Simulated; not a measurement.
# A point defect in BN: Cu interstitial, part 4 of 4

Aim: make a Cu interstitial in a supercell of 48 atoms of BN, relax it, in the charges +1, 0, and find its formation energy, moment and surroundings.

DFT PBE+D3(BJ), scalar-relativistic, plane waves, PAW. Earlier steps stand in the parts before.

### Step 13. The output, continued: Cu interstitial, charge +1, atoms relaxed at the host's cell, started again with a moment of 2 muB

The log, continued:

```text
Per-site moments (μB) at R_I (Å): [(-1.0267729307336799e-8, 0.5966221250871505), (-1.0303691880880068e-8, 0.5950939305988455), (-1.0107746005915409e-8, 0.595103537733039), (-9.710536049595967e-9, 0.5964092446608316), (-1.0380446344106687e-8, 0.5960604153461427), (-6.723929725211265e-9, 0.5950483482584833), (-1.568615078821673e-8, 0.5948016588176502), (-9.47188296618028e-9, 0.5964344008319045), (-1.5689377034123384e-8, 0.5948061491464631), (-1.0399166203528184e-8, 0.5960622616301242), (-8.68004776431807e-9, 0.5950519148884956), (-1.4240335028807921e-8, 0.5924812209357274), (-1.7526161475892633e-8, 0.5945778490514954), (-1.4196737705614256e-8, 0.5924560003463858), (-2.5574207574366845e-8, 0.5932672291355648), (-8.598266274315035e-9, 0.5950890062127797), (-1.7589667553057706e-8, 0.5945966303156385), (-1.3729504638825307e-8, 0.5945423953968708), (-1.5538632784847447e-8, 0.5949883613988262), (-1.849788970207485e-8, 0.590873413782713), (-1.3782410480415944e-8, 0.5945776412919977), (-1.8984506210191986e-8, 0.5908967441175371), (-1.4309367789767111e-8, 0.5928858790907016), (-7.837180216347892e-9, 0.5965541440294495), (3.999063334493439e-8, 0.5932672291355648), (5.7516835416793654e-8, 0.5997574530582702), (5.774421420627327e-8, 0.5996506015677815), (3.223221297061063e-8, 0.590873413782713), (4.5230082676365604e-8, 0.5949883613988262), (3.14101555938547e-8, 0.6083594215904541), (2.206564597933291e-8, 0.5945776412919977), (3.2444995284233445e-8, 0.5908967441175371), (2.201106528521108e-8, 0.5945423953968708), (4.565371260114883e-8, 0.5950166726119612), (2.1968275187494902e-8, 0.5924560003463858), (2.252348582577225e-8, 0.5928967456971871), (3.27945228117737e-8, 0.5948061491464631), (2.2785161679746296e-8, 0.5928858790907016), (2.3906857299972335e-8, 0.5960604153461427), (2.244370641711171e-8, 0.5924812209357274), (3.250272946922969e-8, 0.5948016588176502), (2.8415161379536996e-8, 0.5929955326096913), (1.753202960688124e-8, 0.5950519148884956), (2.729689690726824e-8, 0.5945966303156385), (2.822852179258295e-8, 0.5930110815953383), (2.7133505322542713e-8, 0.5945778490514954), (1.5812495516567912e-8, 0.5950483482584833), (2.1774586123927897e-8, 0.6092033027136852), (-1.1952748614713934e-7, 0.8037502942496362)]
Free energy (F): -19655.593379 eV
Harris-Foulkes:  -19655.593379 eV  (|F-HF|=4.73e-11)
Internal energy: -19655.593379 eV  (E = F + TS)
E sigma→0 (E₀):  -19655.593379 eV
Fermi energy:    7.312839 eV
--- Per-component energies (eV) ---
  E_band       = -896.728480
  E_kinetic    = 4686.173840
  E_local      = -14689.667346  (includes V_loc(G=0)·N_el)
  E_nonlocal   = 1784.623459
  E_hartree    = 5592.149647
  E_xc         = -2292.444846
  E_vxc        = -2848.341593  (∫ρ·V_xc dr)
  E_paw        = -6633.313369  (= ΣΔE_a)
  E_vpaw       = -1013.819001  (= ΣTr[D̂ρ^β])
  E_aug_tail   = 0.002674  (compensation charges beyond the density's cutoff)
  E_ewald      = -8095.663349
  E_disp       = -7.454087  (pairwise vdW)
  E_smearing   = -0.000000  (= −TS)
  E_closure    = 0.000000  (closes the sum)
  E_deformation_potential = 14.318564  (in the stress; not in F)
  Σ components = -19655.593379   (vs F -19655.593379, Δ=0.00e0)
--- Forces (eV/Å), atoms counted from 1 ---
  atom   1  B      0.00231053     0.00015657     0.00212615
  atom   2  B      0.00175174    -0.00074802     0.00160203
  atom   3  B     -0.00220968     0.00330464    -0.00033480
  atom   4  B      0.00021833     0.00108353     0.00108844
  atom   5  B      0.00192452     0.00397772     0.00103267
  atom   6  B      0.00446064     0.00267588     0.00068208
  atom   7  B     -0.00115406    -0.00009054     0.00165408
  atom   8  B      0.00182960    -0.00368917     0.00001274
  atom   9  B     -0.00107225     0.00149298     0.00071430
  atom  10  B      0.00504493    -0.00095961     0.00051840
  atom  11  B     -0.00515012     0.00418828    -0.00169136
  atom  12  B     -0.00466523     0.00095512     0.00339108
  atom  13  B     -0.00019204     0.00643340     0.00079776
  atom  14  B      0.00311623    -0.00728869     0.00178342
  atom  15  B      0.00929124     0.00342141    -0.00836467
  atom  16  B      0.00114721    -0.00057041     0.00145801
  atom  17  B      0.00049396    -0.00291701     0.00153653
  atom  18  B     -0.00512903     0.00193207    -0.00176281
  atom  19  B      0.00059232    -0.00150084    -0.01056918
  atom  20  B     -0.00852141     0.00439053    -0.00627747
  atom  21  B     -0.00181657    -0.00425181     0.00125453
  atom  22  B      0.00305480    -0.00650478     0.00284235
  atom  23  B      0.00168746     0.00133657    -0.00031515
  atom  24  B     -0.00140633    -0.00387541    -0.00330824
  atom  25  N     -0.00039295    -0.00141441     0.00039674
  atom  26  N     -0.00084352    -0.00326323     0.00369882
  atom  27  N     -0.00454290     0.00073865    -0.00335509
  atom  28  N      0.00072924    -0.00138786     0.00000472
  atom  29  N     -0.00611843     0.00184841    -0.00067477
  atom  30  N      0.00229886     0.00100404    -0.00115208
  atom  31  N     -0.00039129     0.00478414     0.00285196
  atom  32  N     -0.00000612    -0.00340198     0.00049877
  atom  33  N      0.00450499    -0.00253774    -0.00065805
  atom  34  N      0.00268128    -0.00609841    -0.00050646
  atom  35  N     -0.00348793     0.00183632     0.00060415
  atom  36  N      0.00091925     0.00437861     0.00251068
  atom  37  N     -0.00374382     0.00348198    -0.00169987
  atom  38  N      0.00577991    -0.00168061     0.00002655
  atom  39  N     -0.00293697    -0.00161090    -0.00228855
  atom  40  N      0.00024045     0.00037435    -0.00025797
  atom  41  N     -0.00081074    -0.00603437    -0.00013532
  atom  42  N      0.00463843     0.00672906     0.00182864
  atom  43  N      0.00279693     0.00181024     0.00034817
  atom  44  N     -0.00451418     0.00058075    -0.00419689
  atom  45  N      0.00899178    -0.00338240     0.00239605
  atom  46  N      0.00209801    -0.00280936    -0.00136693
  atom  47  N     -0.00559294     0.00001308    -0.00044147
  atom  48  N      0.00177802     0.00725382     0.01263072
  atom  49  Cu    -0.00968156    -0.00416424    -0.00093266
  max |Σ_I F_I| component: 7.24e-7 eV/Å
--- Charged-cell corrections in eV (Makov–Payne, q = +1.000 e, ε = [6.600, 6.600, 3.090]) ---
  F (periodic)     = -19655.593379  (uncorrected; the corrections below are reported, never added to it)
  E_corr1          = +0.533528  (monopole, q²α_M/2ε̄L, of the cell on which ε is isotropic)
  F Makov-Payne    = -19655.059851  (F + E_corr1; no measured alignment; for a localised charge, not one spread in a band: unchecked)
  no potential alignment in this run, which stands beside a crystal: run the host's input off dft write-host-input, and read the two finished runs by dft place-levels (neither reads a slab, a wire or a sheet, whose cell leaves a vacuum)
--- Band table (eV) ---
[... 2 lines left out ...]
--- Relaxed structure (2 steps of the walk, 2 accepted, 0 SCFs on fresh bases) ---
  F+E_penalty+E_count = -19655.59337853 eV   max|allowed force component| = 1.263e-2 eV/Å
  atoms:
    - { symbol: B, position: [1.0017462767, -0.00030171909999998636, 0.00031497600000002235] }
    - { symbol: B, position: [0.8421855467000001, 0.7875919063000001, 0.036915086899999984] }
    - { symbol: B, position: [0.8422989729, 0.03618845640000003, 0.7881598851] }
    - { symbol: B, position: [0.6724397791, 0.5805657562999998, 0.08118942330000002] }
    - { symbol: B, position: [0.16421008779999996, 0.210397347, 0.9613396128] }
    - { symbol: B, position: [0.6613108964, 0.8378582706, 0.8385017153000001] }
    - { symbol: B, position: [0.16107484679999995, 0.4614702164999999, 0.7130422422] }
    - { symbol: B, position: [0.6725697942, 0.08046035300000007, 0.5811069256] }
    - { symbol: B, position: [0.16113279090000004, 0.7123967076, 0.46204865529999994] }
    - { symbol: B, position: [0.16420902620000005, 0.9607316376000001, 0.21100833130000002] }
    - { symbol: B, position: [0.4970509563, 0.3772073073999999, 0.12867153839999998] }
    - { symbol: B, position: [0.48298914830000006, 0.6354269168, 0.8911491205] }
    - { symbol: B, position: [1.0119963575, 0.24266018149999996, 0.7456257881000001] }
    - { symbol: B, position: [0.4830440126000001, 0.8904824135, 0.6360164186000001] }
    - { symbol: B, position: [1.0263431706, 0.4861182588999998, 0.48671022569999994] }
    - { symbol: B, position: [0.49699253689999995, 0.12807071839999992, 0.3778939856] }
    - { symbol: B, position: [1.0121158422, 0.7449232214999999, 0.24320501139999998] }
    - { symbol: B, position: [0.3176227369, 0.42626003910000004, 0.9281896561] }
    - { symbol: B, position: [0.3040545209000001, 0.6826743303, 0.6832629592999999] }
    - { symbol: B, position: [0.8645268216, 0.2697749419, 0.5270716832000001] }
    - { symbol: B, position: [0.31754653780000003, 0.9276251017999999, 0.4269224306] }
    - { symbol: B, position: [0.8642811673, 0.5266075135999999, 0.2705943691] }
    - { symbol: B, position: [0.6782905562, 0.32492240220000007, 0.32555200810000007] }
    - { symbol: B, position: [0.3291472304, 0.17017415809999997, 0.17077010320000002] }
    - { symbol: N, position: [0.11705461050000004, 0.5530556919999999, 0.5536645307000001] }
    - { symbol: N, position: [0.9710453446000001, 0.33171549260000005, 0.583064544] }
    - { symbol: N, position: [0.9712163748, 0.5823563718000001, 0.3322280512999999] }
    - { symbol: N, position: [0.7949781457999998, 0.12769136100000014, 0.6302463889999999] }
    - { symbol: N, position: [0.2548750858000001, 0.7789250905, 0.5278106654999999] }
    - { symbol: N, position: [0.8016659418, 0.37504988810000006, 0.37568687539999995] }
    - { symbol: N, position: [0.27024983969999994, 0.019564721800000007, 0.26988476699999997] }
    - { symbol: N, position: [0.7946933382, 0.629793354, 0.12852708800000007] }
    - { symbol: N, position: [0.27041258969999993, 0.2691813206, 0.020063257000000025] }
    - { symbol: N, position: [0.25488513800000007, 0.5272105671000001, 0.7795268618] }
    - { symbol: N, position: [0.6024824167, 0.9374419432000001, 0.6876013997] }
    - { symbol: N, position: [0.6169762974000002, 0.1776369697000001, 0.42838136419999995] }
    - { symbol: N, position: [0.11198469690000001, 0.8059681559, 0.3061133732] }
    - { symbol: N, position: [0.6170037341, 0.42773325939999995, 0.1782517246] }
    - { symbol: N, position: [0.1095617871, 0.057301742500000016, 0.057911273999999985] }
    - { symbol: N, position: [0.6024024034, 0.6870165682999999, 0.9381483795000001] }
    - { symbol: N, position: [0.11185648420000005, 0.30557718950000007, 0.8066522016] }
    - { symbol: N, position: [0.4297062753000001, 0.9826945294000001, 0.48248375509999997] }
    - { symbol: N, position: [0.44126266729999997, 0.22512129879999998, 0.2257588806] }
    - { symbol: N, position: [0.9507189354999999, 0.8441952018999999, 0.09459368069999999] }
    - { symbol: N, position: [0.4297351183999999, 0.48183695699999995, 0.9833006537] }
    - { symbol: N, position: [0.9506685861999999, 0.09400793609999993, 0.8448443799999998] }
    - { symbol: N, position: [0.7792008098, 0.8887108317999998, 0.8893625407000001] }
    - { symbol: N, position: [0.42083614869999997, 0.7380357170000001, 0.7386842094] }
    - { symbol: Cu, position: [0.64153695, 0.5605230699, 0.5618286676999998] }
--- Löwdin populations: 49 sites ---
  site symbol       q [e]    m [muB]
     0      B      2.6068    -0.0000
     1      B      2.5980    -0.0000
     2      B      2.5980    -0.0000
     3      B      2.5944    -0.0000
     4      B      2.6053    -0.0000
     5      B      2.5972    -0.0000
     6      B      2.5992    -0.0000
     7      B      2.5944    -0.0000
     8      B      2.5992    -0.0000
     9      B      2.6053    -0.0000
    10      B      2.5949    -0.0000
    11      B      2.6447    -0.0000
    12      B      2.6035    -0.0000
    13      B      2.6442    -0.0000
    14      B      2.6472    -0.0000
    15      B      2.5949    -0.0000
    16      B      2.6034    -0.0000
    17      B      2.6103    -0.0000
    18      B      2.7150    -0.0000
    19      B      2.6955    -0.0000
    20      B      2.6101    -0.0000
    21      B      2.6953    -0.0000
    22      B      2.6009    -0.0000
    23      B      2.6037    -0.0000
    24      N      5.3193     0.0000
    25      N      5.3266     0.0000
    26      N      5.3263     0.0000
    27      N      5.3181     0.0000
    28      N      5.3162     0.0000
    29      N      5.3437     0.0000
    30      N      5.3153     0.0000
    31      N      5.3181     0.0000
    32      N      5.3153     0.0000
    33      N      5.3163     0.0000
    34      N      5.3195     0.0000
    35      N      5.3170     0.0000
    36      N      5.3161     0.0000
    37      N      5.3170     0.0000
    38      N      5.3181     0.0000
    39      N      5.3195     0.0000
    40      N      5.3161     0.0000
    41      N      5.3170     0.0000
    42      N      5.3160     0.0000
    43      N      5.3189     0.0000
    44      N      5.3171     0.0000
    45      N      5.3189     0.0000
    46      N      5.3186     0.0000
    47      N      5.3390     0.0000
    48     Cu     18.0891     0.0000
  spilling = 0.006502 (of n_electrons = 210.000000)
```

It took 14 s on 4 threads of Arm Neoverse V1, shared host; peak memory 0.76 GiB.

Relaxation path:

| step | energy from step 1 (eV/cell) | largest force component (eV/Å) |
| --- | --- | --- |
| 1 | 0.0000 | 0.0129 |
| 2 | 0.0000 | 0.0126 |

Step 1 is the start. Step 2 solves the same geometry again.

Both starts end within 3 meV of each other, with 0.00 and 0.00 μB.

### Step 14. Formation energy and levels

| charge | E(defect cell) - E(host) (eV) | image and alignment correction (eV) | over the neutral state, Fermi level at the valence top (eV) | formation energy (eV) | moment over the host's (μB) | largest move (Å) | neighbours |
| --- | --- | --- | --- | --- | --- | --- | --- |
| +1 | -6630.484 | 1.040 | -3.121 | 1.18 | 0.00 | 0.66 | 1 N at 1.95 Å, 1 N at 2.01 Å, 1 B at 2.17 Å, 2 B at 2.23 Å, 2 N at 2.47 Å |
| 0 | -6621.466 | 0.000 | 0.000 | 4.30 | 1.00 | 0.58 | 1 N at 2.04 Å, 1 B at 2.07 Å, 1 B at 2.20 Å, 1 N at 2.21 Å, 1 B at 2.26 Å, 1 N at 2.44 Å, 1 B at 2.56 Å, 1 B at 2.62 Å |

Atoms are taken from and returned to the elements' standard states: Cu -6625.768 eV an atom at this level. Charged cells are corrected for image charges with the static dielectric tensor and aligned with the host's potential at far atoms (dft place-levels); the valence top of the host lies at 4.857 eV on the runs' scale, and no band-filling term is added.

| Fermi level (eV) | charge +1 | charge 0 |
| --- | --- | --- |
| 0.00 | 1.18 | 4.30 |
| 1.04 | 2.22 | 4.30 |
| 2.08 | 3.26 | 4.30 |
| 3.12 | 4.30 | 4.30 |
| 4.16 | 5.34 | 4.30 |

### Step 15. Results

The summary covers parts 1 to 4.

| quantity | value |
| --- | --- |
| formation energy, neutral (Γ alone, not converged) | 4.30 eV |
| moment, neutral (Γ alone) | 1.00 μB |
| nearest atoms after relaxation, one image of each, neutral | 1 N at 2.04 Å, 1 B at 2.07 Å, 1 B at 2.20 Å, 1 N at 2.21 Å, 1 B at 2.26 Å, 1 N at 2.44 Å, 1 B at 2.56 Å, 1 B at 2.62 Å |
| level (+1/0) above the valence top | 3.12 eV |

What this shows: The zone centre alone is far too coarse a mesh for this cell, so these numbers show that error and are not the defect's properties. The neutral defect changes the cell's moment by 1.00 μB. Among the charges computed the stable one is +1 at the valence top, changing to 0 at 3.12 eV, in a gap of 4.16 eV. Levels are placed in the host's Kohn-Sham gap, which is usually too small at this level and squeezes them. With 48 host sites the defect feels its images, so energies are good to tenths of an eV at best. Other minima may exist. Some runs ended without the moments they were started with.
